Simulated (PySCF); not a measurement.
# trimethylborane (C₃H₉B): geometry, NMR shifts, spin-spin couplings, electronic excitations and core binding energies, part 1 of 2

What NMR shifts, spin-spin couplings, electronic excitations and core binding energies should trimethylborane (C₃H₉B) (`CB(C)C`) show?

Computed with PySCF 2.14.0, with density-fitted response routines of our own, on a single molecule in the gas phase. Atoms count from 0, in the outputs and in this text.

**Measured values to compare with.**

Macháček, Bühl, Fanfrlík, Hnyk, 11B NMR of BX3 and BX4-, J. Phys. Chem. A (author manuscript) reports: 11B shift of B1 against BF3.OEt2 (phase not stated) 86.2 ppm.

The results are compared with them further down.

### Step 1. The starting structure

13 atoms, charge 0, multiplicity 1; geometry from: GFN2-xTB.

Bonds of the start (Å): C0–B1 1.58, B1–C2 1.58, B1–C3 1.58, C0–H4 1.09, C0–H5 1.09, C0–H6 1.09, C2–H7 1.09, C2–H8 1.09, C2–H9 1.09, C3–H10 1.09, C3–H11 1.09, C3–H12 1.09.

### Step 2. Optimising the geometry at PBE0-D3(BJ)/def2-SVP

The job: settings as JSON, then the geometry in Å.

```
{"job": {"xc": "PBE0", "basis": "def2-SVP", "d3": "d3bj", "grid": 1, "kind": "geom"}, "charge": 0, "multiplicity": 1}
C     -0.382460     1.515890     0.213860
B     -0.019380    -0.017740     0.103160
C      1.487940    -0.457960     0.275580
C     -1.136110    -1.083850    -0.213710
H      0.108770     2.083370    -0.576170
H     -0.018330     1.938230     1.149390
H     -1.447360     1.726460     0.150570
H      2.122650     0.031950    -0.461930
H      1.653090    -1.529210     0.188630
H      1.870020    -0.145940     1.246930
H     -1.196610    -1.200160    -1.297080
H     -0.922890    -2.072340     0.187020
H     -2.128130    -0.787720     0.119710
```

The log of the run:

```text
step   0  E = -144.31452568  max force = 0.010737
step   1  E = -144.31594632  max force = 0.003091
step   2  E = -144.31601531  max force = 0.001713
step   3  E = -144.31604630  max force = 0.000561
step   4  E = -144.31606296  max force = 0.000594
step   5  E = -144.31608765  max force = 0.000248
step   6  E = -144.31614432  max force = 0.000661
step   7  E = -144.31626828  max force = 0.003468
step   8  E = -144.31638300  max force = 0.003543
step   9  E = -144.31669528  max force = 0.002869
step  10  E = -144.31680568  max force = 0.001142
step  11  E = -144.31668350  max force = 0.003562
step  12  E = -144.31687633  max force = 0.000511
step  13  E = -144.31688484  max force = 0.000590
step  14  E = -144.31692716  max force = 0.000594
step  15  E = -144.31695731  max force = 0.000231
step  16  E = -144.31697221  max force = 0.000212
optimisation converged
```

Wall time 51 s (1 thread, shared host).

Relaxation path: (the energy doesn't fall at every step)

| step | energy from step 0 (eV) | largest force component (eV/Å) |
| --- | --- | --- |
| 0 | 0.0000 | 0.5521 |
| 1 | -0.0387 | 0.1589 |
| 2 | -0.0405 | 0.0881 |
| 3 | -0.0414 | 0.0288 |
| 4 | -0.0418 | 0.0305 |
| 5 | -0.0425 | 0.0128 |
| 6 | -0.0440 | 0.0340 |
| 7 | -0.0474 | 0.1783 |
| 8 | -0.0505 | 0.1822 |
| 9 | -0.0590 | 0.1475 |
| 10 | -0.0620 | 0.0587 |
| 11 | -0.0587 | 0.1832 |
| 12 | -0.0640 | 0.0263 |
| 13 | -0.0642 | 0.0303 |
| 14 | -0.0653 | 0.0305 |
| 15 | -0.0662 | 0.0119 |
| 16 | -0.0666 | 0.0109 |

Close pairs (by a distance rule), those that changed most:

| bond | before (Å) | after (Å) | change (Å) |
| --- | --- | --- | --- |
| C0–H5 | 1.089 | 1.107 | +0.018 |
| C3–H10 | 1.091 | 1.109 | +0.017 |
| C2–H9 | 1.089 | 1.107 | +0.017 |
| C2–H8 | 1.087 | 1.103 | +0.016 |
| C3–H12 | 1.088 | 1.102 | +0.014 |
| C0–H4 | 1.090 | 1.103 | +0.013 |
| C3–H11 | 1.088 | 1.100 | +0.013 |
| C0–H6 | 1.087 | 1.100 | +0.013 |

The end geometry stands in the next job.

| at the end point | value |
| --- | --- |
| point group (found at 0.08 Å tolerance) | C1 |
| rotational constants (GHz, main isotopes) | 7.315, 7.245, 3.900 |
| dipole moment (D) | 0.04 |

### Step 3. NMR shieldings: PBE0/pcSseg-1

The job: settings as JSON, then the geometry in Å.

```
{"job": {"kind": "nmr", "xc": "PBE0", "basis": "pcSseg-1"}, "charge": 0, "multiplicity": 1}
C     -0.295074     1.553380     0.099543
B     -0.006550     0.006294     0.079655
C      1.470777    -0.522134     0.219706
C     -1.187085    -1.022172    -0.075077
H      0.389533     2.104184    -0.567264
H     -0.055638     1.917593     1.117401
H     -1.332403     1.844625    -0.121993
H      2.256699     0.243210     0.138582
H      1.679177    -1.331515    -0.500660
H      1.563012    -0.997169     1.214878
H     -1.425512    -1.039072    -1.157514
H     -0.950450    -2.056747     0.215614
H     -2.115286    -0.699499     0.423089
```

Level: GIAO PBE0/pcSseg-1 NMR shielding, non-relativistic, gas phase.

The log of the run:

```text
coarse grid: 9928 points
cycle   1  E = -144.3092113504  dE =  2.507e-02  |g| = 4.883e-01  |ddm| = 2.849e+00
cycle   2  E = -144.2982377873  dE =  1.097e-02  |g| = 5.297e-01  |ddm| = 8.720e-01
cycle   3  E = -144.3737803333  dE = -7.554e-02  |g| = 1.169e-02  |ddm| = 4.757e-01
cycle   4  E = -144.3738060285  dE = -2.570e-05  |g| = 8.496e-03  |ddm| = 2.212e-02
cycle   5  E = -144.3738266109  dE = -2.058e-05  |g| = 3.367e-04  |ddm| = 8.369e-03
cycle   6  E = -144.3738266483  dE = -3.744e-08  |g| = 9.581e-05  |ddm| = 4.824e-04
final grid: 93184 points
cycle   7  E = -144.3938734824  dE = -2.287e-05  |g| = 7.296e-03  |ddm| = 1.843e-02
cycle   8  E = -144.3938707632  dE =  2.719e-06  |g| = 8.019e-03  |ddm| = 1.184e-02
cycle   9  E = -144.3938873134  dE = -1.655e-05  |g| = 1.021e-04  |ddm| = 6.320e-03
cycle  10  E = -144.3938873151  dE = -1.685e-09  |g| = 6.939e-05  |ddm| = 1.641e-04
cycle  11  E = -144.3938873165  dE = -1.398e-09  |g| = 3.546e-06  |ddm| = 7.360e-05
cycle  12  E = -144.3938873165  dE = -4.547e-12  |g| = 1.229e-06  |ddm| = 5.548e-06
converged SCF energy = -144.3938873165

GIAO shielding tensors (ppm)
atom      isotropic    diamagn.    paramagn.     s11        s22        s33       span
  0 C      167.871     252.638     -84.767    149.077    170.048    184.487     35.410
  1 B       12.308     187.891    -175.583    -43.622    -41.121    121.667    165.289
  2 C      168.617     252.742     -84.124    149.355    171.720    184.777     35.422
  3 C      167.323     252.783     -85.460    148.938    169.130    183.900     34.962
  4 H       30.251      30.496      -0.245     26.528     29.138     35.089      8.561
  5 H       30.497      30.006       0.491     26.999     29.119     35.372      8.373
  6 H       30.321      30.928      -0.607     26.702     29.371     34.889      8.187
  7 H       30.373      30.971      -0.598     26.717     29.436     34.967      8.250
  8 H       30.264      30.570      -0.306     26.624     29.298     34.870      8.246
  9 H       30.617      30.095       0.522     27.029     29.094     35.726      8.697
 10 H       30.695      30.142       0.553     27.204     29.121     35.758      8.554
 11 H       30.288      30.862      -0.575     26.663     29.441     34.759      8.096
 12 H       30.173      30.586      -0.412     26.539     29.176     34.806      8.267
```

It took 9.1 s on 1 thread, shared host.

The references, computed at this level on geometries of the same kind, shield at (ppm): 1H TMS 31.27, 13C TMS 184.4, 11B BF3·OEt2 100.7. Their shielding less the atom's gives the shift. The references are single molecules in the gas phase. Atoms listed in one row are averaged.

| atoms | environment | σ (ppm) | δ (ppm) | δ scaled to CDCl3 | measured |
| --- | --- | --- | --- | --- | --- |
| C0, C2, C3 | methyl carbon bonded to B | 167.9 | 16.5 | 15.5 | – |
| H4, H5, H6, H7, H8 and 4 more | hydrogen on a methyl carbon bonded to B | 30.39 | 0.88 | 1.05 | – |
| B1 | boron bonded to 3 C | 12.3 | 88.4 | – | 86.2 |

The scaled column applies a straight-line fit of computed shieldings to shifts measured in CDCl3 (root-mean-square error 0.21 ppm for H, 2.0 ppm for C).

Measured values: Macháček, Bühl, Fanfrlík, Hnyk, 11B NMR of BX3 and BX4-, J. Phys. Chem. A (author manuscript), against BF3.OEt2.

The run also stored atomic charges by several schemes (e):

| atoms | Mulliken | IAO | Hirshfeld | ESP fit |
| --- | --- | --- | --- | --- |
| C0, C2, C3 | -0.51 | -0.57 | -0.19 | -0.79 |
| B1 | 0.38 | 0.35 | 0.21 | 0.89 |

Mayer bond orders: C0–B1 1.05, B1–C2 1.05, B1–C3 1.05.

### Step 4. Spin-spin couplings: B3LYP/pcJ-1

The job, as its differences from that of step 3:

```diff
@@ -1,2 +1,2 @@
-{"job": {"kind": "nmr", "xc": "PBE0", "basis": "pcSseg-1"}, "charge": 0, "multiplicity": 1}
+{"job": {"kind": "j", "xc": "B3LYP", "basis": "pcJ-1"}, "charge": 0, "multiplicity": 1}
 C     -0.295074     1.553380     0.099543
```

Method: B3LYP/pcJ-1 indirect spin-spin coupling, non-relativistic, gas phase.

The log of the run:

```text
coarse grid: 9928 points
cycle   1  E = -144.5164302951  dE = -1.684e-02  |g| = 5.661e-01  |ddm| = 2.566e+00
cycle   2  E = -144.4806186490  dE =  3.581e-02  |g| = 6.699e-01  |ddm| = 1.018e+00
cycle   3  E = -144.6006516302  dE = -1.200e-01  |g| = 1.715e-02  |ddm| = 5.927e-01
cycle   4  E = -144.6006959312  dE = -4.430e-05  |g| = 1.285e-02  |ddm| = 3.119e-02
cycle   5  E = -144.6007425008  dE = -4.657e-05  |g| = 4.659e-04  |ddm| = 1.233e-02
cycle   6  E = -144.6007425619  dE = -6.110e-08  |g| = 1.215e-04  |ddm| = 5.689e-04
final grid: 93184 points
cycle   7  E = -144.6287278167  dE = -7.423e-05  |g| = 6.449e-03  |ddm| = 1.742e-02
cycle   8  E = -144.6287242362  dE =  3.580e-06  |g| = 7.390e-03  |ddm| = 9.066e-03
cycle   9  E = -144.6287375901  dE = -1.335e-05  |g| = 2.693e-04  |ddm| = 5.233e-03
cycle  10  E = -144.6287376006  dE = -1.051e-08  |g| = 1.552e-04  |ddm| = 3.875e-04
cycle  11  E = -144.6287376076  dE = -7.064e-09  |g| = 9.843e-06  |ddm| = 1.616e-04
cycle  12  E = -144.6287376077  dE = -2.393e-11  |g| = 2.116e-06  |ddm| = 1.084e-05
converged SCF energy = -144.6287376077

Indirect spin-spin couplings (Hz)
  i      j    bonds     total        FC       PSO       DSO        SD
  0 C    1 B    1     50.391    51.942    -2.116     0.181     0.383
  0 C    2 C    2      6.122     6.369    -0.235    -0.012         -
  0 C    3 C    2      6.205     6.452    -0.234    -0.013         -
  0 C    4 H    1    123.636   121.382     1.744     0.510         -
  0 C    5 H    1    113.961   111.481     1.958     0.522         -
  0 C    6 H    1    131.687   129.617     1.567     0.502         -
  0 C    7 H    3      4.287     4.327    -0.058     0.018         -
  0 C    8 H    3      3.632     3.688     0.263    -0.319         -
  0 C    9 H    3      0.570     0.614     0.187    -0.231         -
  0 C   10 H    3     -0.558    -0.488     0.034    -0.104         -
  0 C   11 H    3      8.089     8.148     0.310    -0.369         -
  0 C   12 H    3      2.722     2.798    -0.074    -0.003         -
  1 B    2 C    1     50.489    51.996    -2.080     0.182     0.391
  1 B    3 C    1     50.297    51.899    -2.151     0.181     0.367
  1 B    4 H    2     -4.317    -4.085    -0.096    -0.244     0.108
  1 B    5 H    2     -4.722    -4.837     0.047    -0.151     0.219
  1 B    6 H    2     -4.672    -4.171    -0.225    -0.319     0.043
  1 B    7 H    2     -4.705    -4.210    -0.222    -0.318     0.044
  1 B    8 H    2     -4.287    -4.068    -0.092    -0.239     0.111
  1 B    9 H    2     -4.667    -4.763     0.045    -0.158     0.208
  1 B   10 H    2     -5.015    -5.241     0.085    -0.116     0.257
  1 B   11 H    2     -4.524    -4.041    -0.215    -0.316     0.047
  1 B   12 H    2     -4.209    -3.855    -0.153    -0.278     0.076
  2 C    3 C    2      6.068     6.305    -0.225    -0.012         -
  2 C    4 H    3      1.936     2.017    -0.059    -0.023         -
  2 C    5 H    3     -0.039     0.026    -0.003    -0.062         -
  2 C    6 H    3      8.619     8.678     0.318    -0.376         -
  2 C    7 H    1    131.480   129.404     1.573     0.503         -
  2 C    8 H    1    122.654   120.373     1.768     0.513         -
  2 C    9 H    1    115.060   112.601     1.938     0.521         -
  2 C   10 H    3     -0.373    -0.328     0.144    -0.189         -
  2 C   11 H    3      3.869     3.904    -0.052     0.017         -
  2 C   12 H    3      5.442     5.493     0.292    -0.343         -
  3 C    4 H    3      3.853     3.906     0.260    -0.313         -
  3 C    5 H    3      0.404     0.462     0.181    -0.239         -
  3 C    6 H    3      4.293     4.340    -0.066     0.019         -
  3 C    7 H    3      8.662     8.716     0.322    -0.376         -
  3 C    8 H    3      1.827     1.889    -0.053    -0.009         -
  3 C    9 H    3      0.100     0.170     0.007    -0.077         -
  3 C   10 H    1    111.409   108.869     2.014     0.526         -
  3 C   11 H    1    130.578   128.489     1.586     0.504         -
  3 C   12 H    1    127.141   124.967     1.667     0.507         -
  4 H    5 H    2    -20.698   -20.873     2.566    -2.391         -
  4 H    6 H    2    -10.204   -10.335     2.941    -2.811         -
  4 H    7 H    4     -0.158    -0.166    -0.872     0.880         -
  4 H    9 H    4      2.863     2.962     1.161    -1.260         -
  4 H   10 H    4      2.361     2.449     0.590    -0.678         -
  4 H   11 H    4     -0.726    -0.618     1.413    -1.521         -
  4 H   12 H    4      1.784     1.880     1.286    -1.381         -
  5 H    6 H    2    -15.161   -15.302     2.775    -2.633         -
  5 H    8 H    4      2.428     2.529     1.421    -1.522         -
  5 H    9 H    4      3.050     3.113     0.109    -0.172         -
  5 H   10 H    4      4.049     4.155     1.399    -1.504         -
  5 H   11 H    4      1.814     1.918     1.121    -1.225         -
  5 H   12 H    4      0.262     0.336     0.359    -0.433         -
  6 H    7 H    4      0.291     0.370     1.348    -1.427         -
  6 H    8 H    4      2.104     2.210     1.305    -1.412         -
  6 H    9 H    4     -0.811    -0.707     1.322    -1.426         -
  6 H   10 H    4     -0.250    -0.201    -0.132     0.084         -
  6 H   11 H    4      0.546     0.627     1.343    -1.425         -
  7 H    8 H    2    -10.784   -10.911     2.911    -2.785         -
  7 H    9 H    2    -14.674   -14.822     2.800    -2.653         -
  7 H   10 H    4      0.269     0.370     1.150    -1.251         -
  7 H   11 H    4      0.546     0.625     1.379    -1.458         -
  7 H   12 H    4      0.676     0.783     1.414    -1.521         -
  8 H    9 H    2    -20.694   -20.869     2.561    -2.386         -
  8 H   10 H    4      1.437     1.490    -0.030    -0.023         -
  8 H   12 H    4      1.817     1.911     1.384    -1.477         -
  9 H   10 H    4      4.512     4.615     1.271    -1.374         -
  9 H   12 H    4      0.886     0.977     0.811    -0.903         -
 10 H   11 H    2    -16.875   -17.030     2.712    -2.557         -
 10 H   12 H    2    -19.832   -20.002     2.596    -2.426         -
 11 H   12 H    2     -9.105    -9.230     2.969    -2.844         -
```

Run time: 18 s. Hardware: 1 thread, shared host.

A choice of the couplings up to four bonds, sorted by the number of bonds, with means over like pairs; isotopes 11B, 13C, 1H:

| pair | bonds | J (Hz) | Fermi contact (Hz) | measured size |
| --- | --- | --- | --- | --- |
| C0–H4 | 1 | 123.1 | 120.8 | – |
| C0–B1 | 1 | 50.4 | 51.9 | 52.0 |
| H4–H5 | 2 | -15.3 | -15.5 | – |
| C0–C2 | 2 | 6.1 | 6.4 | – |
| B1–H4 | 2 | -4.6 | -4.4 | – |
| C0–H7 | 3 | 3.2 | 3.2 | – |
| H4–H7 | 4 | 1.1 | 1.2 | – |

Measured values: solution, CDCl3; Z. Naturforsch. B 2015 (znb-2015-0040), 1J(13C,11B) in organoboranes and borates.

The spin-dipole term was solved for some atoms only; pairs without it lack that part.

Quadrupole couplings from the field gradients of the same density:

| atom | isotope | eQq/h (MHz) | η |
| --- | --- | --- | --- |
| B1 | 11B | 5.477 | 0.00 |

Shifts (PBE0/pcSseg-1, scaled to CDCl3) and these couplings together give the proton spectrum at 400 MHz below. H–H couplings in it are scaled by factors fitted to measured ones, so they differ from the table. Couplings to quadrupolar nuclei are left out.

1H NMR δ 1.05 (s, 9H).

(Continued in part 2 of 2.)
